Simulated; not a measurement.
# CH5NSe: one molecule under many settings

Aim: run CH5NSe under a spread of inputs, and see what each costs and gives.

Computed with an electronic-structure code, Gaussian basis. Level: the settings change from run to run.

## Step 1: The relaxed structure

The structure was relaxed beforehand with PBE0-D4 in a triple-zeta def2 set.

SMILES `NC[SeH]`, 8 atoms, charge 0, spin multiplicity 1.

Atoms are counted from 1 here; the program's logs count them from 0.

Bond lengths: N1–C2 1.440 Å, N1–H4 1.014 Å, N1–H5 1.012 Å, C2–Se3 1.960 Å, C2–H6 1.095 Å, C2–H7 1.091 Å, Se3–H8 1.469 Å. Angles: C2–N1–H4 110.6°, C2–N1–H5 111.3°, H4–N1–H5 108.2°, N1–C2–Se3 112.2°, N1–C2–H6 116.4°, N1–C2–H7 109.2°, Se3–C2–H6 105.8°, Se3–C2–H7 104.7°, H6–C2–H7 107.8°, C2–Se3–H8 95.0°.

## Step 2: BLYP/6-31G*

Set apart from the defaults: charge +1, multiplicity 2, density fitting with def2-universal-jkfit, D3(BJ) with three-body dispersion, high accuracy.

in.yaml

```yaml
crystal:
  periodic: [false, false, false]
  atoms:
    - {symbol: N, position_ang: [-0.391713, 0.384877, -1.042284]}
    - {symbol: C, position_ang: [0.438951, 0.222675, 0.122658]}
    - {symbol: Se, position_ang: [0.707593, -1.663620, 0.582278]}
    - {symbol: H, position_ang: [-0.436317, 1.359890, -1.316423]}
    - {symbol: H, position_ang: [-1.334496, 0.061559, -0.868577]}
    - {symbol: H, position_ang: [0.089842, 0.707009, 1.041088]}
    - {symbol: H, position_ang: [1.439097, 0.600201, -0.094383]}
    - {symbol: H, position_ang: [-0.420754, -1.729690, 1.519843]}
basis:
  gaussian: {orbitals: "6-31G*", fitting: {mean_field: def2-universal-jkfit}}
total_charge: 1
magnetization: {spin_polarized: true, initial_magnetization: 1}
hamiltonian: {xc: {name: BLYP}, dispersion: d3bjatm}
accuracy: high
```

Command:

```bash
dft run in.yaml --threads 2 --pin off --events-out ev --progress --plain --max-ram 4352MiB
```

Standard output:

```text
Functional definition: BLYP
  name "BLYP"
  cite "Becke, Phys. Rev. A 38, 3098 (1988) doi:10.1103/PhysRevA.38.3098"
  cite "Lee, Yang & Parr, Phys. Rev. B 37, 785 (1988) doi:10.1103/PhysRevB.37.785"
  parameter beta = 0.0042
  parameter a = 0.04918
  parameter b = 0.132
  parameter c = 0.2533
  parameter d = 0.349
  exchange = b88_x(beta = beta)
  correlation = lyp_c(a = a, b = b, c = c, d = d)
508 factors; integrals over basis functions are off by at most 6.5e-2 eV
mean field evaluation 1: about -67920.4254 eV, gradient 6.7e1 eV
mean field evaluation 2: about -67773.9217 eV, gradient 1.4e2 eV
mean field evaluation 4: about -67935.7711 eV, gradient 2.9e1 eV
mean field evaluation 8: about -67939.0549 eV, gradient 1.5e1 eV
mean field evaluation 16: about -67940.9857 eV, gradient 6.9e-2 eV
mean field evaluation 32: about -67940.9857 eV, gradient 4.2e-8 eV
mean field -67940.98573336 eV, -2496.7851736468 hartree, gradient 4.2e-8 eV, S^2 0.751850; 1 other end points of the search recorded, 0 dependent functions left out
reference -67940.98577811 eV, -2496.7851752913 hartree; 26, 25 occupied and 49, 50 virtual orbitals, 508 factors
Total energy: -67941.29531685 eV, -2496.7965506304 hartree
```

Run time: 6.5 s. Hardware: 2 threads of Arm Neoverse V1, shared host.

⟨S²⟩ 0.752.

## Step 3: PBE-QIDH/cc-pVTZ-DK

This run has atoms shaken by 0.15 Å, density fitting with cc-pVTZ-jkfit.

in.yaml

```yaml
crystal:
  periodic: [false, false, false]
  atoms:
    - {symbol: N, position_ang: [-0.409588, 0.461332, -0.801456]}
    - {symbol: C, position_ang: [0.417501, 0.278922, 0.313672]}
    - {symbol: Se, position_ang: [0.745622, -1.693312, 0.327206]}
    - {symbol: H, position_ang: [-0.387714, 1.214987, -1.264643]}
    - {symbol: H, position_ang: [-1.217519, 0.123638, -0.927851]}
    - {symbol: H, position_ang: [0.203902, 0.637199, 0.970795]}
    - {symbol: H, position_ang: [1.627736, 0.591184, 0.207095]}
    - {symbol: H, position_ang: [-0.371988, -1.370017, 1.580442]}
basis:
  gaussian: {orbitals: cc-pVTZ-DK, fitting: {mean_field: cc-pVTZ-jkfit}}
hamiltonian: {xc: {name: PBE-QIDH}}
output: {forces: true}
```

Launched as before.

Standard output (excerpt; [...] marks lines left out):

```text
Functional definition: PBE-QIDH
  name "PBE-QIDH"
  cite "Brémond, Sancho-García, Pérez-Jiménez & Adamo, J. Chem. Phys. 141, 031101 (2014) doi:10.1063/1.4890314"
  cite "Perdew, Burke & Ernzerhof, Phys. Rev. Lett. 77, 3865 (1996) doi:10.1103/PhysRevLett.77.3865"
[...]
515 factors; integrals over basis functions are off by at most 7.4e-1 eV
[...]
mean field -68697.39201692 eV, -2524.5825918570 hartree, gradient 9.2e-6 eV, S^2 0.000000; 0 other end points of the search recorded, 0 dependent functions left out
11 core orbitals not correlated: weight in the atoms' cores, before any rotation towards them, 1.000 or more for the frozen orbitals, at most 0.000 for the correlated occupied ones
reference -68697.39202713 eV, -2524.5825922322 hartree; 15, 15 occupied and 147, 147 virtual orbitals, 515 factors
second order -19.14985390 eV of doubles, -0.00000000 eV of singles
[...]
Total energy: -68703.77531176 eV, -2524.8171736157 hartree
Relativity: scalar
Atom 0 at    -0.409588     0.461332    -0.801456 Å, force     6.570310    -1.825011     3.125851 eV/Å
Atom 1 at     0.417501     0.278922     0.313672 Å, force    11.950659   -12.475771   -24.793922 eV/Å
Atom 2 at     0.745622    -1.693312     0.327206 Å, force    -2.804350     1.314251     3.856270 eV/Å
Atom 3 at    -0.387714     1.214987    -1.264643 Å, force     1.010991     7.260571    -3.879413 eV/Å
Atom 4 at    -1.217519     0.123638    -0.927851 Å, force    -7.130474    -4.134596     0.035583 eV/Å
Atom 5 at     0.203902     0.637199     0.970795 Å, force    -8.029817    11.738714    24.292595 eV/Å
Atom 6 at     1.627736     0.591184     0.207095 Å, force    -3.546384    -0.147344    -0.568992 eV/Å
Atom 7 at    -0.371988    -1.370017     1.580442 Å, force     1.979066    -1.730814    -2.067973 eV/Å
Dipole moment:    -0.178657     0.383894    -0.003217 e Å
```

Run time: 11 s. Hardware: 2 threads of Arm Neoverse V1, shared host.

Largest force 30.219 eV/Å, dipole 2.03 D.

## Step 4: wB97M-V/pcseg-2

Options: coordinates scaled by 1.12.

in.yaml

```yaml
crystal:
  periodic: [false, false, false]
  atoms:
    - {symbol: N, position_ang: [-0.438718, 0.431062, -1.167358]}
    - {symbol: C, position_ang: [0.491625, 0.249396, 0.137377]}
    - {symbol: Se, position_ang: [0.792504, -1.863254, 0.652151]}
    - {symbol: H, position_ang: [-0.488676, 1.523077, -1.474394]}
    - {symbol: H, position_ang: [-1.494636, 0.068946, -0.972806]}
    - {symbol: H, position_ang: [0.100623, 0.791851, 1.166019]}
    - {symbol: H, position_ang: [1.611789, 0.672225, -0.105709]}
    - {symbol: H, position_ang: [-0.471245, -1.937253, 1.702224]}
basis:
  gaussian: {orbitals: pcseg-2}
hamiltonian: {xc: {name: wB97M-V}}
output: {forces: true}
```

Launched as before.

Standard output (excerpt; [...] marks lines left out):

```text
Functional definition: wB97M-V
  name "wB97M-V"
  cite "Mardirossian & Head-Gordon, J. Chem. Phys. 144, 214110 (2016) doi:10.1063/1.4952647"
  cite "Becke, J. Chem. Phys. 107, 8554 (1997) doi:10.1063/1.475007"
  cite "Vydrov & Van Voorhis, J. Chem. Phys. 133, 244103 (2010) doi:10.1063/1.3521275"
  # Of w^i u^j: cxij and so on, Table III.
[...]
  gx(w, u) = 1 - cx + cx01*u + cx10*w
  gss(w, u) = css00 + css04*u^4 + css10*w + css20*w^2 + css43*w^4*u^3
  gos(w, u) = cos00 + cos10*w + (cos20 + cos21*u)*w^2 + (cos60 + cos61*u)*w^6
[...]
      + integral(e_c_pw_mod_opposite_spin*gos(b97_w_opposite, b97_u_opposite)) + vv10(b, c)
950 factors; their error is unknown
225 factors; integrals over basis functions are off by at most 3.3e-5 eV
[...]
mean field -67952.66463038 eV, -2497.2143651962 hartree, gradient 3.9e-5 eV, S^2 0.000000; 0 other end points of the search recorded, 0 dependent functions left out
[...]
reference -67952.66468413 eV, -2497.2143671715 hartree; 26, 26 occupied and 147, 147 virtual orbitals, 950 factors
Total energy: -67952.66468413 eV, -2497.2143671715 hartree
Atom 0 at    -0.438718     0.431062    -1.167358 Å, force    -1.091028     1.266452     1.939688 eV/Å
Atom 1 at     0.491625     0.249396     0.137377 Å, force     0.010305     0.984107     0.035134 eV/Å
Atom 2 at     0.792504    -1.863254     0.652151 Å, force    -2.418793     2.391158     0.902385 eV/Å
Atom 3 at    -0.488676     1.523077    -1.474394 Å, force     0.114975    -3.475248     1.394231 eV/Å
Atom 4 at    -1.494636     0.068946    -0.972806 Å, force     3.502372     1.379047    -0.292413 eV/Å
Atom 5 at     0.100623     0.791851     1.166019 Å, force     0.920464    -1.522753    -2.763814 eV/Å
Atom 6 at     1.611789     0.672225    -0.105709 Å, force    -3.053754    -1.229816     0.487795 eV/Å
Atom 7 at    -0.471245    -1.937253     1.702224 Å, force     2.015460     0.207053    -1.703007 eV/Å
Dipole moment:    -0.217411     0.401517     0.162022 e Å
```

Wall time 12 s (2 threads of Arm Neoverse V1, shared host); peak memory 0.44 GiB.

Largest force 3.775 eV/Å, dipole 2.33 D.

## Step 5: B2PLYP/ANO-RCC-VTZP

This run has charge +1, multiplicity 2, a grid of angular degree 47, a point charge of 0.50 e beside it.

in.yaml

```yaml
crystal:
  periodic: [false, false, false]
  atoms:
    - {symbol: N, position_ang: [-0.391713, 0.384877, -1.042284]}
    - {symbol: C, position_ang: [0.438951, 0.222675, 0.122658]}
    - {symbol: Se, position_ang: [0.707593, -1.663620, 0.582278]}
    - {symbol: H, position_ang: [-0.436317, 1.359890, -1.316423]}
    - {symbol: H, position_ang: [-1.334496, 0.061559, -0.868577]}
    - {symbol: H, position_ang: [0.089842, 0.707009, 1.041088]}
    - {symbol: H, position_ang: [1.439097, 0.600201, -0.094383]}
    - {symbol: H, position_ang: [-0.420754, -1.729690, 1.519843]}
basis:
  gaussian: {orbitals: ANO-RCC-VTZP, final_grid: {core_spheres: 20, valence_spheres: 16, degree: 47}, point_charges: [{charge: 0.50, position_ang: [5.313, -0.336, 0.489]}]}
total_charge: 1
magnetization: {spin_polarized: true, initial_magnetization: 1}
hamiltonian: {xc: {name: B2PLYP}}
```

Same command.

Standard output (excerpt; [...] marks lines left out):

```text
Functional definition: B2PLYP
  name "B2PLYP"
  cite "Grimme, J. Chem. Phys. 124, 034108 (2006) doi:10.1063/1.2148954"
  cite "Becke, Phys. Rev. A 38, 3098 (1988) doi:10.1103/PhysRevA.38.3098"
  cite "Lee, Yang & Parr, Phys. Rev. B 37, 785 (1988) doi:10.1103/PhysRevB.37.785"
[...]
1048 factors; integrals over basis functions are off by at most 1.2e-3 eV
[...]
mean field -68702.49619957 eV, -2524.7701671099 hartree, gradient 2.5e-6 eV, S^2 0.756272; 4 other end points of the search recorded, 0 dependent functions left out
11 core orbitals not correlated: weight in the atoms' cores, before any rotation towards them, 1.000 or more for the frozen orbitals, at most 0.000 for the correlated occupied ones
reference -68702.49634696 eV, -2524.7701725263 hartree; 15, 14 occupied and 147, 148 virtual orbitals, 1048 factors
second order -19.13008875 eV of doubles, -0.00000000 eV of singles
Total energy: -68707.66147093 eV, -2524.9599873309 hartree
Relativity: scalar
```

It took 41 s on 2 threads of Arm Neoverse V1, shared host; peak memory 0.67 GiB.

⟨S²⟩ 0.756.

## Step 6: wB97/6-31G

Changes to in.yaml since step 5:

```diff
@@ -12,5 +12,4 @@
 basis:
-  gaussian: {orbitals: ANO-RCC-VTZP, final_grid: {core_spheres: 20, valence_spheres: 16, degree: 47}, point_charges: [{charge: 0.50, position_ang: [5.313, -0.336, 0.489]}]}
-total_charge: 1
-magnetization: {spin_polarized: true, initial_magnetization: 1}
-hamiltonian: {xc: {name: B2PLYP}}
+  gaussian: {orbitals: 6-31G}
+hamiltonian: {xc: {name: wB97}}
+output: {forces: true}
```

The command is unchanged.

Standard output (excerpt; [...] marks lines left out):

```text
Functional definition: wB97
  name "wB97"
  cite "Chai & Head-Gordon, J. Chem. Phys. 128, 084106 (2008) doi:10.1063/1.2834918"
  cite "Becke, J. Chem. Phys. 107, 8554 (1997) doi:10.1063/1.475007"
[...]
  # The coefficients of nought are those of the uniform gas.
[...]
      + integral(e_c_pw_opposite_spin*poly(b97_u_opposite, 1, cos1, cos2, cos3, cos4))
669 factors; integrals over basis functions are off by at most 3.4e-4 eV
240 factors; integrals over basis functions are off by at most 6.0e-5 eV
[...]
mean field -67950.05360831 eV, -2497.1184119048 hartree, gradient 4.6e-5 eV, S^2 0.000000; 0 other end points of the search recorded, 0 dependent functions left out
[...]
reference -67950.05360147 eV, -2497.1184116534 hartree; 26, 26 occupied and 31, 31 virtual orbitals, 669 factors
Total energy: -67950.05360147 eV, -2497.1184116534 hartree
Atom 0 at    -0.391713     0.384877    -1.042284 Å, force    -0.539419     0.554977     0.272171 eV/Å
Atom 1 at     0.438951     0.222675     0.122658 Å, force     0.536584    -0.185394     0.205968 eV/Å
Atom 2 at     0.707593    -1.663620     0.582278 Å, force     0.305074    -0.404482    -0.081673 eV/Å
Atom 3 at    -0.436317     1.359890    -1.316423 Å, force     0.146838     0.101148    -0.394057 eV/Å
Atom 4 at    -1.334496     0.061559    -0.868577 Å, force    -0.184757    -0.327555    -0.251564 eV/Å
Atom 5 at     0.089842     0.707009     1.041088 Å, force    -0.073972     0.171380     0.086403 eV/Å
Atom 6 at     1.439097     0.600201    -0.094383 Å, force     0.040343     0.095724    -0.016945 eV/Å
Atom 7 at    -0.420754    -1.729690     1.519843 Å, force    -0.230692    -0.005798     0.179697 eV/Å
Dipole moment:    -0.338220     0.509606     0.258620 e Å
```

Wall time 2.8 s (2 threads of Arm Neoverse V1, shared host).

Largest force 0.820 eV/Å, dipole 3.19 D.

(Continued in part 2 of 2.)
